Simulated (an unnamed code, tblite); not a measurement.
**C₃₆H₂₆O₁₂S₈: which spin state is lowest**

Is the singlet the ground state of C₃₆H₂₆O₁₂S₈? Other spin states are computed and compared level by level.

Method: as each input shows; program: unnamed code, Gaussian basis.

Plan: triplet, at the geometry of the singlet (GFN1-xTB, GFN2-xTB, PBE0-D4/def2-TZVP, PBE-D4/def2-TZVP); the singlet's energies come from earlier runs.

1 further run of the same task is left out (set aside as unsound or not needed).

### Step 1. The relaxed structure

The geometry is that of the singlet, from an earlier relaxation (PBE-D4/def2-SVP).

82 atoms, charge 0, spin multiplicity 1.

Bond lengths: S1–C2 1.754 Å, S1–H57 1.371 Å, C2–S3 1.754 Å, C2–C52 1.391 Å, S3–C4 1.756 Å, C4–C5 1.439 Å, C4–C51 1.395 Å, C5–S6 1.759 Å, C5–C46 1.395 Å, S6–C7 1.759 Å, C7–C8 1.432 Å, C7–C45 1.397 Å, C8–S9 1.759 Å, C8–C40 1.397 Å, S9–C10 1.760 Å, C10–C11 1.437 Å, C10–C39 1.396 Å, C11–S12 1.758 Å and more. Angles: C2–S1–H57 98.4°, S1–C2–S3 122.1°, S1–C2–C52 127.6°, S3–C2–C52 110.2°, C2–S3–C4 92.9°, S3–C4–C5 121.3°, S3–C4–C51 109.9°, C5–C4–C51 128.8°, C4–C5–S6 120.5°, C4–C5–C46 129.2°, S6–C5–C46 110.3°, C5–S6–C7 92.8°, S6–C7–C8 122.7°, S6–C7–C45 109.5°, C8–C7–C45 127.7°, C7–C8–S9 122.8°, C7–C8–C40 127.7°, S9–C8–C40 109.5° and more.

### Step 2. Triplet at the fixed geometry, GFN1-xTB

Tight binding, by tblite at 300 K electronic temperature and without a spin-polarisation term:

```python
tblite.interface.Calculator('GFN1-xTB', numbers, positions, charge=0, uhf=2).singlepoint()
```

Energy -4791.3137 eV.

### Step 3. Triplet at the fixed geometry, GFN2-xTB

Tight binding, by tblite at 300 K electronic temperature and without a spin-polarisation term:

```python
tblite.interface.Calculator('GFN2-xTB', numbers, positions, charge=0, uhf=2).singlepoint()
```

Energy -4492.4938 eV.

### Step 4. Triplet at the fixed geometry, PBE0-D4/def2-TZVP

The input, in.yaml:

```yaml
crystal:
  periodic: [false, false, false]
  atoms:
    - {symbol: S, position_ang: [11.352529, -3.237915, -1.933080]}
    - {symbol: C, position_ang: [10.047973, -2.517996, -1.008200]}
    - {symbol: S, position_ang: [8.427789, -2.350240, -1.657995]}
    - {symbol: C, position_ang: [7.807319, -1.657254, -0.169115]}
    - {symbol: C, position_ang: [6.426272, -1.271480, -0.043436]}
    - {symbol: S, position_ang: [5.558385, -0.597926, -1.417197]}
    - {symbol: C, position_ang: [4.057873, -0.458233, -0.510542]}
    - {symbol: C, position_ang: [2.854094, 0.065712, -1.081775]}
    - {symbol: S, position_ang: [1.373860, 0.279100, -0.155302]}
    - {symbol: C, position_ang: [0.490174, 0.898487, -1.545807]}
    - {symbol: C, position_ang: [-0.887805, 1.287831, -1.421635]}
    - {symbol: S, position_ang: [-1.979397, 0.432284, -0.340601]}
    - {symbol: C, position_ang: [-3.344429, 1.460799, -0.752853]}
    - {symbol: C, position_ang: [-4.629984, 1.272966, -0.137108]}
    - {symbol: S, position_ang: [-5.210239, -0.339922, 0.259318]}
    - {symbol: C, position_ang: [-6.712137, 0.273654, 0.938836]}
    - {symbol: C, position_ang: [-7.702869, -0.578397, 1.530414]}
    - {symbol: S, position_ang: [-9.177416, 0.036634, 2.264180]}
    - {symbol: C, position_ang: [-9.719257, -1.572036, 2.716925]}
    - {symbol: S, position_ang: [-11.191646, -1.824219, 3.633691]}
    - {symbol: C, position_ang: [-8.793228, -2.530867, 2.318578]}
    - {symbol: C, position_ang: [-7.664376, -1.969198, 1.648765]}
    - {symbol: O, position_ang: [-6.632018, -2.729032, 1.171728]}
    - {symbol: C, position_ang: [-6.620496, -4.035427, 1.751170]}
    - {symbol: C, position_ang: [-8.018496, -4.641155, 1.739517]}
    - {symbol: O, position_ang: [-8.929142, -3.868693, 2.527634]}
    - {symbol: C, position_ang: [-6.744220, 1.664204, 0.822006]}
    - {symbol: C, position_ang: [-5.575563, 2.229902, 0.233326]}
    - {symbol: O, position_ang: [-5.401461, 3.577215, 0.111157]}
    - {symbol: C, position_ang: [-6.633290, 4.289285, 0.226047]}
    - {symbol: C, position_ang: [-7.442162, 3.798124, 1.420745]}
    - {symbol: O, position_ang: [-7.791935, 2.419847, 1.266000]}
    - {symbol: C, position_ang: [-2.953194, 2.407106, -1.700537]}
    - {symbol: C, position_ang: [-1.569828, 2.328203, -2.054402]}
    - {symbol: O, position_ang: [-0.981940, 3.216380, -2.906450]}
    - {symbol: C, position_ang: [-1.937187, 3.907279, -3.710997]}
    - {symbol: C, position_ang: [-3.105526, 4.403668, -2.867807]}
    - {symbol: O, position_ang: [-3.801942, 3.312941, -2.265481]}
    - {symbol: C, position_ang: [1.322667, 0.940990, -2.665459]}
    - {symbol: C, position_ang: [2.646830, 0.487888, -2.396795]}
    - {symbol: O, position_ang: [3.625043, 0.444299, -3.349572]}
    - {symbol: C, position_ang: [3.096897, 0.530587, -4.675617]}
    - {symbol: C, position_ang: [2.030064, 1.615710, -4.763993]}
    - {symbol: O, position_ang: [0.922812, 1.319113, -3.913173]}
    - {symbol: C, position_ang: [4.259629, -0.902800, 0.798033]}
    - {symbol: C, position_ang: [5.580175, -1.371129, 1.061788]}
    - {symbol: O, position_ang: [5.939982, -1.901504, 2.265771]}
    - {symbol: C, position_ang: [4.808640, -2.223088, 3.076587]}
    - {symbol: C, position_ang: [3.779748, -1.099545, 3.058695]}
    - {symbol: O, position_ang: [3.268425, -0.907897, 1.737974]}
    - {symbol: C, position_ang: [8.826815, -1.579150, 0.780189]}
    - {symbol: C, position_ang: [10.085682, -2.077647, 0.311100]}
    - {symbol: O, position_ang: [11.206636, -2.084548, 1.082392]}
    - {symbol: C, position_ang: [11.080105, -1.271672, 2.252832]}
    - {symbol: C, position_ang: [9.716095, -1.448970, 2.907910]}
    - {symbol: O, position_ang: [8.673332, -1.040369, 2.024264]}
    - {symbol: H, position_ang: [11.914772, -2.084990, -2.415996]}
    - {symbol: H, position_ang: [-12.054557, -2.011316, 2.585025]}
    - {symbol: H, position_ang: [-6.238490, -3.982630, 2.797004]}
    - {symbol: H, position_ang: [-5.921985, -4.646029, 1.146715]}
    - {symbol: H, position_ang: [-8.008882, -5.659393, 2.175339]}
    - {symbol: H, position_ang: [-8.388707, -4.706475, 0.690101]}
    - {symbol: H, position_ang: [-6.372241, 5.359108, 0.345911]}
    - {symbol: H, position_ang: [-7.229355, 4.169684, -0.708461]}
    - {symbol: H, position_ang: [-8.393056, 4.358266, 1.513121]}
    - {symbol: H, position_ang: [-6.853214, 3.934398, 2.356974]}
    - {symbol: H, position_ang: [-1.402608, 4.756931, -4.179707]}
    - {symbol: H, position_ang: [-2.311843, 3.233430, -4.516327]}
    - {symbol: H, position_ang: [-3.841824, 4.942657, -3.496082]}
    - {symbol: H, position_ang: [-2.734079, 5.097583, -2.078214]}
    - {symbol: H, position_ang: [2.661642, -0.451438, -4.972708]}
    - {symbol: H, position_ang: [3.950676, 0.758605, -5.343144]}
    - {symbol: H, position_ang: [2.469725, 2.601361, -4.484603]}
    - {symbol: H, position_ang: [1.629591, 1.685043, -5.794467]}
    - {symbol: H, position_ang: [5.191349, -2.388398, 4.102918]}
    - {symbol: H, position_ang: [4.337266, -3.166947, 2.715684]}
    - {symbol: H, position_ang: [4.244356, -0.155306, 3.425893]}
    - {symbol: H, position_ang: [2.912865, -1.345243, 3.702451]}
    - {symbol: H, position_ang: [11.892334, -1.579815, 2.940200]}
    - {symbol: H, position_ang: [11.228347, -0.199788, 1.984859]}
    - {symbol: H, position_ang: [9.569995, -2.514693, 3.201468]}
    - {symbol: H, position_ang: [9.633257, -0.816524, 3.813490]}
basis:
  gaussian: {orbitals: def2-TZVP, fitting: {mean_field: def2-universal-jkfit}}
magnetization: {spin_polarized: true, initial_magnetization: 2}
hamiltonian: {xc: pbe0, dispersion: d4}
scf: {omitted_lower_state_checks: [starts]}
output: {orbitals: {seedname: orbitals}}
```

On the command line:

```sh
$ dft run in.yaml --threads 11 --pin off --events-out ev --progress --plain --max-ram 174080MiB --backend cuda --devices 0, --max-vram 75GiB
```

What it wrote:

```text
Functional definition: PBE0
  name "PBE0"
  cite "Adamo & Barone, J. Chem. Phys. 110, 6158 (1999) doi:10.1063/1.478522"
  cite "Perdew, Burke & Ernzerhof, Phys. Rev. Lett. 77, 3865 (1996) doi:10.1103/PhysRevLett.77.3865"
  parent pbe
  parameter a = 0.25
  parameter kappa = 0.804
  parameter beta = 0.06672455060314922
  exchange = (1 - a)*pbe_x(kappa = kappa, mu = beta*pi^2/3) + a*exact_x
  correlation = pbe_c(beta = beta)
these checks for a lower state are left out or cut short: starts
5116 factors; integrals over basis functions are off by at most 8.7e-1 eV
mean field evaluation 1: about -148868.9565 eV, gradient 1.1e2 eV
mean field evaluation 2: about -148786.8383 eV, gradient 1.6e2 eV
mean field evaluation 4: about -148912.9282 eV, gradient 3.5e1 eV
mean field evaluation 8: about -148922.2316 eV, gradient 2.4e0 eV
mean field evaluation 16: about -148922.3409 eV, gradient 1.8e-1 eV
mean field evaluation 32: about -148922.3480 eV, gradient 2.1e-3 eV
mean field -148922.34798720 eV, -5472.7953453366 hartree, gradient 2.0e-5 eV, S^2 2.040806; 0 other end points of the search recorded, 0 dependent functions left out
reference -148922.34810406 eV, -5472.7953496313 hartree; 234, 232 occupied and 1706, 1708 virtual orbitals, 5116 factors
Total energy: -148925.94169115 eV, -5472.9274115209 hartree
Checks for a lower state left out: starts
```

It took 52 s on 1 × H100 with 11 threads of AMD EPYC 7R13, shared host; peak host memory 3.9 GiB.

From the report: HOMO -2.91 eV, LUMO -3.43 eV (over both spins; with the spin held, an empty level of the minority spin lies below the top filled one); ⟨S²⟩ 2.041 (pure: 2.00).

### Step 5. Triplet at the fixed geometry, PBE-D4/def2-TZVP

start.molden holds the orbitals of an earlier run on this state, given as this run's starting guess.

Changes to in.yaml since step 4:

```diff
@@ -86,5 +86,5 @@
 basis:
-  gaussian: {orbitals: def2-TZVP, fitting: {mean_field: def2-universal-jkfit}}
+  gaussian: {orbitals: def2-TZVP, fitting: {mean_field: def2-universal-jkfit}, initial_orbitals: start.molden}
 magnetization: {spin_polarized: true, initial_magnetization: 2}
-hamiltonian: {xc: pbe0, dispersion: d4}
+hamiltonian: {xc: pbe, dispersion: d4}
 scf: {omitted_lower_state_checks: [starts]}
```

Same command.

What it wrote:

```text
Functional definition: PBE
  name "PBE"
  cite "Perdew, Burke & Ernzerhof, Phys. Rev. Lett. 77, 3865 (1996) doi:10.1103/PhysRevLett.77.3865"
  parent pbe
  parameter kappa = 0.804
  parameter beta = 0.06672455060314922
  exchange = pbe_x(kappa = kappa, mu = beta*pi^2/3)
  correlation = pbe_c(beta = beta)
these checks for a lower state are left out or cut short: starts
5116 factors; integrals over basis functions are off by at most 8.7e-1 eV
mean field evaluation 1: about -148913.0120 eV, gradient 2.6e1 eV
mean field evaluation 2: about -148914.2844 eV, gradient 1.4e0 eV
mean field evaluation 4: about -148914.3741 eV, gradient 4.0e-1 eV
mean field evaluation 8: about -148914.3857 eV, gradient 7.0e-5 eV
mean field -148914.38567992 eV, -5472.5027359411 hartree, gradient 1.6e-5 eV, S^2 2.004553; 0 other end points of the search recorded, 0 dependent functions left out
reference -148914.38584243 eV, -5472.5027419132 hartree; 234, 232 occupied and 1706, 1708 virtual orbitals, 5116 factors
Total energy: -148918.50897333 eV, -5472.6542641792 hartree
Checks for a lower state left out: starts
```

Run time: 22 s. Hardware: 1 × H100 with 11 threads of AMD EPYC 7R13, shared host; peak host memory 2.5 GiB.

From the report: HOMO -2.38 eV, LUMO -3.80 eV (over both spins; with the spin held, an empty level of the minority spin lies below the top filled one); ⟨S²⟩ 2.005 (pure: 2.00).

### Step 6. Triplet less singlet, vertical

The singlet's energies are those of its earlier runs, whose logs aren't repeated here.

```csv
level,"triplet less singlet, vertical (kJ/mol)",time
GFN1-xTB,+154.3,–
GFN2-xTB,+146.5,–
PBE-D4/def2-TZVP,+147.0,36 s
PBE0-D4/def2-TZVP,+173.8,69 s
```

Times add the two runs. Tight binding without a spin term can't rank spin states.

### Step 7. Outcome

| quantity | value |
| --- | --- |
| triplet less singlet, vertical, functionals in def2-TZVP | +147.0 (PBE-D4) to +173.8 kJ/mol (PBE0-D4) |

All functionals put the triplet above the singlet, over a spread of 26.8 kJ/mol. The checks for a lower triplet were left out, so another state of that spin may lie lower. These are electronic energies, without zero-point motion, entropy or surroundings.
